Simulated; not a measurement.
# InGaAs2: the cost of one run

Computed with an electronic-structure code (DFT PBE, scalar-relativistic, plane waves, PAW, unless a step's input says otherwise).

### Step 1. The starting structure

The structure is tetragonal, space group P-4m2 (No. 115). The conventional cell has a = 4.225 Å, b = 4.225 Å, c = 5.962 Å, α = 90.00°, β = 90.00°, γ = 90.00°. In (site symmetry -4m2) has 4 As at 2.65 Å as nearest neighbours. Ga (site symmetry -4m2) has 4 As at 2.52 Å as nearest neighbours. As (site symmetry 2mm) has 2 Ga at 2.52 Å and 2 In at 2.65 Å as nearest neighbours.

As a file:

```cif
data_structure
_symmetry_space_group_name_H-M 'P 1'
_symmetry_Int_Tables_number 1
_cell_length_a 4.2250
_cell_length_b 4.2250
_cell_length_c 5.9621
_cell_angle_alpha 90.000
_cell_angle_beta 90.000
_cell_angle_gamma 90.000
_cell_volume 106.43
loop_
_atom_site_label
_atom_site_type_symbol
_atom_site_fract_x
_atom_site_fract_y
_atom_site_fract_z
_atom_site_occupancy
In1 In 0.00000 0.00000 0.50000 1
Ga1 Ga 0.50000 0.50000 0.00000 1
As1 As 0.50000 0.00000 0.76848 1
As2 As 0.00000 0.50000 0.23153 1
```

It goes back to an entry of the Materials Project, which need not be the stable form.

No relaxation comes first: the listed cell is the starting point.

### Step 2. The reference: the undisturbed cell on the scan's mesh

Contents of input.yaml:

```yaml
crystal:
  lattice:
    - [4.2250012014, 0.0, 0.0]
    - [0.0, 4.2250012014, 0.0]
    - [0.0, 0.0, 5.962148]
  atoms:
    - { symbol: In, position: [0.0, 0.0, 0.5] }
    - { symbol: Ga, position: [0.5, 0.5, 0.0] }
    - { symbol: As, position: [0.5, 0.0, 0.768475] }
    - { symbol: As, position: [0.0, 0.5, 0.231525] }
basis:
  ecutwfc: 420
kpoints:
  mp_grid: { grid: [12, 12, 10] }
hamiltonian:
  xc: pbe
scf:
  occupations: { method: cold, width: 0.1 }
output:
  forces: true
  stress: true
  eigenvalues: true
```

Launch:

```bash
$ dft run input.yaml --threads 1 --pin off --max-ram 2560MiB --backend cpu --events-out ev --progress --plain --runs-dir out
```

What time and memory should one allow on 1 thread of Intel Xeon Platinum 8488C (Sapphire Rapids), shared host?

About 60 s, with a peak of 0.74 GiB.
